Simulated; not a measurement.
# CH₄MoO₃: one molecule under many settings, part 2 of 2

Gaussian basis; the settings change from run to run.

## Step 6: B2GP-PLYP/def2-SVP

Options: multiplicity 3, coordinates scaled by 0.96.

File in.yaml:

```yaml
crystal:
  periodic: [false, false, false]
  atoms:
    - {symbol: C, position_ang: [-0.806554, -0.897003, -0.478907]}
    - {symbol: Mo, position_ang: [0.625743, 0.470358, -0.100510]}
    - {symbol: O, position_ang: [0.692811, 1.401984, -1.410679]}
    - {symbol: O, position_ang: [1.996166, -0.358893, 0.050123]}
    - {symbol: O, position_ang: [0.162662, 1.387901, 1.368403]}
    - {symbol: H, position_ang: [-0.574462, -1.430251, -1.350897]}
    - {symbol: H, position_ang: [-0.871626, -1.564808, 0.327966]}
    - {symbol: H, position_ang: [-1.722912, -0.402445, -0.609763]}
    - {symbol: H, position_ang: [0.583131, 1.348710, 2.187847]}
basis:
  gaussian: {orbitals: def2-SVP}
magnetization: {spin_polarized: true, initial_magnetization: 2}
hamiltonian: {xc: {name: B2GP-PLYP}}
```

Started as:

```sh
> dft run in.yaml --threads 4 --pin off --events-out ev --progress --plain --max-ram 10444MiB
```

What it wrote, shortened:

```text
Functional definition: B2GP-PLYP
  name "B2GP-PLYP"
  cite "Karton, Tarnopolsky, Lamère, Schatz & Martin, J. Phys. Chem. A 112, 12868 (2008) doi:10.1021/jp801805p"
  cite "Becke, Phys. Rev. A 38, 3098 (1988) doi:10.1103/PhysRevA.38.3098"
  cite "Lee, Yang & Parr, Phys. Rev. B 37, 785 (1988) doi:10.1103/PhysRevB.37.785"
[...]
1061 factors; integrals over basis functions are off by at most 1.3e-3 eV
[...]
mean field -9065.56271524 eV, -333.1532849259 hartree, gradient 4.0e-6 eV, S^2 2.058467; 14 other end points of the search recorded, 0 dependent functions left out
4 core orbitals not correlated: weight in the atoms' cores, before any rotation towards them, 1.000 or more for the frozen orbitals, at most 0.000 for the correlated occupied ones
reference -9065.56285924 eV, -333.1532902180 hartree; 21, 19 occupied and 82, 84 virtual orbitals, 1061 factors
second order -33.80160467 eV of doubles, -0.00000000 eV of singles
Total energy: -9077.73143693 eV, -333.6004771996 hartree
```

Wall time 18 s (4 threads of Intel Xeon at 2.80GHz, shared host); peak memory 0.41 GiB.

⟨S²⟩ 2.058.

## Step 7: SPW92/def2-SVP

File in.yaml:

```yaml
crystal:
  periodic: [false, false, false]
  atoms:
    - {symbol: C, position_ang: [-0.840160, -0.934378, -0.498861]}
    - {symbol: Mo, position_ang: [0.651816, 0.489956, -0.104697]}
    - {symbol: O, position_ang: [0.721679, 1.460400, -1.469457]}
    - {symbol: O, position_ang: [2.079340, -0.373847, 0.052211]}
    - {symbol: O, position_ang: [0.169440, 1.445730, 1.425420]}
    - {symbol: H, position_ang: [-0.598398, -1.489845, -1.407185]}
    - {symbol: H, position_ang: [-0.907944, -1.630009, 0.341631]}
    - {symbol: H, position_ang: [-1.794700, -0.419214, -0.635170]}
    - {symbol: H, position_ang: [0.607428, 1.404907, 2.279008]}
basis:
  gaussian: {orbitals: def2-SVP}
hamiltonian: {xc: {name: SPW92}}
```

The command is unchanged.

What it wrote:

```text
Functional definition: SPW92
  name "SPW92"
  cite "Dirac, Proc. Camb. Phil. Soc. 26, 376 (1930) doi:10.1017/S0305004100016108"
  cite "Slater, Phys. Rev. 81, 385 (1951) doi:10.1103/PhysRev.81.385"
  cite "Perdew & Wang, Phys. Rev. B 45, 13244 (1992) doi:10.1103/PhysRevB.45.13244"
  exchange = slater_x
  correlation = pw_c
1122 factors; their error is unknown
mean field evaluation 1: about -9016.2937 eV, gradient 1.1e2 eV
mean field evaluation 2: about -8775.0644 eV, gradient 3.2e2 eV
mean field evaluation 4: about -9038.6043 eV, gradient 3.2e1 eV
mean field evaluation 8: about -9040.5420 eV, gradient 3.9e0 eV
mean field evaluation 16: about -9040.5373 eV, gradient 1.9e-2 eV
mean field -9040.53731083 eV, -332.2336182766 hartree, gradient 3.8e-5 eV, S^2 0.000000; 0 other end points of the search recorded, 0 dependent functions left out
reference -9040.53737903 eV, -332.2336207831 hartree; 24, 24 occupied and 83, 83 virtual orbitals, 1122 factors
Total energy: -9040.53737903 eV, -332.2336207831 hartree
```

Run time: 0.5 s. Hardware: 4 threads of Intel Xeon at 2.80GHz, shared host.

## Step 8: r2SCANh/def2-TZVPP

This run has finite nuclei, D3(BJ) dispersion, relativity set to none, high accuracy.

in.yaml: that of step 7 with these lines changed.

```diff
@@ -13,3 +13,5 @@
 basis:
-  gaussian: {orbitals: def2-SVP}
-hamiltonian: {xc: {name: SPW92}}
+  gaussian: {orbitals: def2-TZVPP, nuclear_model: gaussian}
+hamiltonian: {xc: {name: r2SCANh}, dispersion: d3bj, pseudopotentials: {relativity: none}}
+accuracy: high
+output: {forces: true}
```

The command is unchanged.

What it wrote, shortened:

```text
Warning: the engine holds no damping parameters fitted to this dispersion correction and functional, so the run takes those fitted to r2scanh beside the three-body term, which d3bj leaves out (hamiltonian.dispersion, under Limitations)
Functional definition: r2SCANh
  name "r2SCANh"
  cite "Bursch, Neugebauer, Ehlert & Grimme, J. Chem. Phys. 156, 134105 (2022) doi:10.1063/5.0086040"
  cite "Furness, Kaplan, Ning, Perdew & Sun, J. Phys. Chem. Lett. 11, 8208 (2020) doi:10.1021/acs.jpclett.0c02405"
  cite "Furness, Kaplan, Ning, Perdew & Sun, J. Phys. Chem. Lett. 11, 9248 (2020) doi:10.1021/acs.jpclett.0c03077"
  parent r2scan
[...]
4176 factors; integrals over basis functions are off by at most 3.3e-8 eV
[...]
mean field -9102.91073872 eV, -334.5257994734 hartree, gradient 1.8e-8 eV, S^2 0.000000; 0 other end points of the search recorded, 0 dependent functions left out
[...]
reference -9102.91074062 eV, -334.5257995433 hartree; 24, 24 occupied and 212, 212 virtual orbitals, 4176 factors
Total energy: -9102.96931913 eV, -334.5279522637 hartree
Atom 0 at    -0.840160    -0.934378    -0.498861 Å, force    -0.067219    -0.048220    -0.006000 eV/Å
Atom 1 at     0.651816     0.489956    -0.104697 Å, force    -0.163855    -0.112896     0.083647 eV/Å
Atom 2 at     0.721679     1.460400    -1.469457 Å, force     0.018565     0.147464    -0.173842 eV/Å
Atom 3 at     2.079340    -0.373847     0.052211 Å, force     0.193258    -0.095101     0.019249 eV/Å
Atom 4 at     0.169440     1.445730     1.425420 Å, force     0.004814     0.068423     0.167573 eV/Å
Atom 5 at    -0.598398    -1.489845    -1.407185 Å, force    -0.017865     0.039187     0.064488 eV/Å
Atom 6 at    -0.907944    -1.630009     0.341631 Å, force     0.002314     0.047772    -0.061195 eV/Å
Atom 7 at    -1.794700    -0.419214    -0.635170 Å, force     0.065746    -0.040525     0.008082 eV/Å
Atom 8 at     0.607428     1.404907     2.279008 Å, force    -0.035759    -0.006103    -0.102002 eV/Å
Dipole moment:    -0.342915    -0.171547     0.548435 e Å
```

Wall time 18 s (4 threads of Intel Xeon at 2.80GHz, shared host); peak memory 1.7 GiB.

Largest force 0.229 eV/Å, dipole 3.21 D.

## Step 9: RPBE/ANO-RCC-VTZP

Set apart from the defaults: atoms shaken by 0.15 Å.

File in.yaml:

```yaml
crystal:
  periodic: [false, false, false]
  atoms:
    - {symbol: C, position_ang: [-0.811215, -1.018255, -0.406719]}
    - {symbol: Mo, position_ang: [0.495840, 0.542018, -0.020219]}
    - {symbol: O, position_ang: [0.622921, 1.425997, -1.596670]}
    - {symbol: O, position_ang: [2.239623, -0.252670, 0.036970]}
    - {symbol: O, position_ang: [-0.049120, 1.673736, 1.503113]}
    - {symbol: H, position_ang: [-0.473741, -1.659546, -1.480810]}
    - {symbol: H, position_ang: [-0.809084, -1.550576, 0.373973]}
    - {symbol: H, position_ang: [-1.908711, -0.326960, -0.633189]}
    - {symbol: H, position_ang: [0.484946, 1.357952, 2.471927]}
basis:
  gaussian: {orbitals: ANO-RCC-VTZP}
hamiltonian: {xc: {name: RPBE}}
```

Launched as before.

What it wrote:

```text
Functional definition: RPBE
  name "RPBE"
  cite "Hammer, Hansen & Nørskov, Phys. Rev. B 59, 7413 (1999) doi:10.1103/PhysRevB.59.7413"
  cite "Perdew, Burke & Ernzerhof, Phys. Rev. Lett. 77, 3865 (1996) doi:10.1103/PhysRevLett.77.3865"
  parameter kappa = 0.804
  parameter beta = 0.06672455060314922
  exchange = rpbe_x(kappa = kappa, mu = beta*pi^2/3)
  correlation = pbe_c(beta = beta)
1682 factors; their error is unknown
mean field evaluation 1: about -117380.4072 eV, gradient 1.4e2 eV
mean field evaluation 2: about -116890.0908 eV, gradient 4.5e2 eV
mean field evaluation 4: about -117364.5533 eV, gradient 1.7e2 eV
mean field evaluation 8: about -117412.8928 eV, gradient 3.0e-1 eV
mean field -117412.89294458 eV, -4314.8442303961 hartree, gradient 1.6e-5 eV, S^2 0.000000; 0 other end points of the search recorded, 0 dependent functions left out
reference -117412.89302479 eV, -4314.8442333438 hartree; 38, 38 occupied and 206, 206 virtual orbitals, 1682 factors
Total energy: -117412.89302479 eV, -4314.8442333438 hartree
Relativity: scalar
```

It took 4.9 s on 4 threads of Intel Xeon at 2.80GHz, shared host; peak memory 0.51 GiB.

## Step 10: BLYP/def2-mTZVPP

Options: unrestricted orbitals, high accuracy.

File in.yaml:

```yaml
crystal:
  periodic: [false, false, false]
  atoms:
    - {symbol: C, position_ang: [-0.840160, -0.934378, -0.498861]}
    - {symbol: Mo, position_ang: [0.651816, 0.489956, -0.104697]}
    - {symbol: O, position_ang: [0.721679, 1.460400, -1.469457]}
    - {symbol: O, position_ang: [2.079340, -0.373847, 0.052211]}
    - {symbol: O, position_ang: [0.169440, 1.445730, 1.425420]}
    - {symbol: H, position_ang: [-0.598398, -1.489845, -1.407185]}
    - {symbol: H, position_ang: [-0.907944, -1.630009, 0.341631]}
    - {symbol: H, position_ang: [-1.794700, -0.419214, -0.635170]}
    - {symbol: H, position_ang: [0.607428, 1.404907, 2.279008]}
basis:
  gaussian: {orbitals: def2-mTZVPP}
magnetization: {spin_polarized: true, initial_magnetization: 0}
hamiltonian: {xc: {name: BLYP}}
accuracy: high
output: {forces: true}
```

The command is unchanged.

What it wrote, shortened:

```text
Functional definition: BLYP
  name "BLYP"
  cite "Becke, Phys. Rev. A 38, 3098 (1988) doi:10.1103/PhysRevA.38.3098"
  cite "Lee, Yang & Parr, Phys. Rev. B 37, 785 (1988) doi:10.1103/PhysRevB.37.785"
[...]
2995 factors; integrals over basis functions are off by at most 1.4e-8 eV
[...]
mean field -9104.19398459 eV, -334.5729578894 hartree, gradient 1.8e-8 eV, S^2 0.000000; 0 other end points of the search recorded, 0 dependent functions left out
[...]
reference -9104.19405043 eV, -334.5729603089 hartree; 24, 24 occupied and 120, 120 virtual orbitals, 2995 factors
Total energy: -9104.19405043 eV, -334.5729603089 hartree
Atom 0 at    -0.840160    -0.934378    -0.498861 Å, force    -0.314424    -0.309265    -0.100692 eV/Å
Atom 1 at     0.651816     0.489956    -0.104697 Å, force    -1.735662    -0.547815     1.133886 eV/Å
Atom 2 at     0.721679     1.460400    -1.469457 Å, force     0.152184     1.751856    -2.453990 eV/Å
Atom 3 at     2.079340    -0.373847     0.052211 Å, force     2.543586    -1.509617     0.224086 eV/Å
Atom 4 at     0.169440     1.445730     1.425420 Å, force    -0.711229     0.875591     0.652924 eV/Å
Atom 5 at    -0.598398    -1.489845    -1.407185 Å, force     0.006543    -0.143469    -0.186482 eV/Å
Atom 6 at    -0.907944    -1.630009     0.341631 Å, force    -0.036433    -0.158760     0.153368 eV/Å
Atom 7 at    -1.794700    -0.419214    -0.635170 Å, force    -0.210227     0.074060    -0.037629 eV/Å
Atom 8 at     0.607428     1.404907     2.279008 Å, force     0.305662    -0.032581     0.614530 eV/Å
Dipole moment:    -0.307335    -0.146207     0.526360 e Å
```

Run time: 7.5 s. Hardware: 4 threads of Intel Xeon at 2.80GHz, shared host; peak memory 0.66 GiB.

Largest force 3.019 eV/Å, dipole 3.01 D, ⟨S²⟩ 0.000.

## Step 11: All runs side by side

```csv
level,charge,multiplicity,geometry,functions,energy (eV),time
PBE-QIDH/def2-TZVPD,0,1,relaxed,233,-9094.514,13 s
r2SCAN50/def2-TZVP,0,1,shaken,188,-9096.880,3.6 s
r2SCANh/def2-SVP,0,1,scaled,107,-9089.584,2.3 s
LC-wPBE/def2-mTZVPP,1,2,relaxed,144,-9089.210,16 s
B2GP-PLYP/def2-SVP,0,3,scaled,107,-9077.731,18 s
SPW92/def2-SVP,0,1,relaxed,107,-9040.537,0.5 s
r2SCANh/def2-TZVPP,0,1,relaxed,236,-9102.969,18 s
RPBE/ANO-RCC-VTZP,0,1,shaken,244,-117412.893,4.9 s
BLYP/def2-mTZVPP,0,1,relaxed,144,-9104.194,7.5 s
```

## Step 12: Results

This closing draws on all 2 parts.

```
                                         quantity                     value
                                             runs                         9
                                         quickest     SPW92/def2-SVP, 0.5 s
                                          slowest  B2GP-PLYP/def2-SVP, 18 s
spread of total energies, same state and geometry                   63.7 eV
                  dipole, same state and geometry            2.82 to 3.21 D
```

In words: Run time spans a factor of 36, from SPW92/def2-SVP to B2GP-PLYP/def2-SVP. The jobs differ in tasks and options as well as level. At the PBE0-D4/def2-TZVP geometry and in the same state, the sound runs without point charges leave forces up to 3.02 eV/Å (BLYP/def2-mTZVPP), against 7.4 eV/Å where the atoms were moved. At that geometry and state the dipole changes by 14 % between the lowest and highest value.
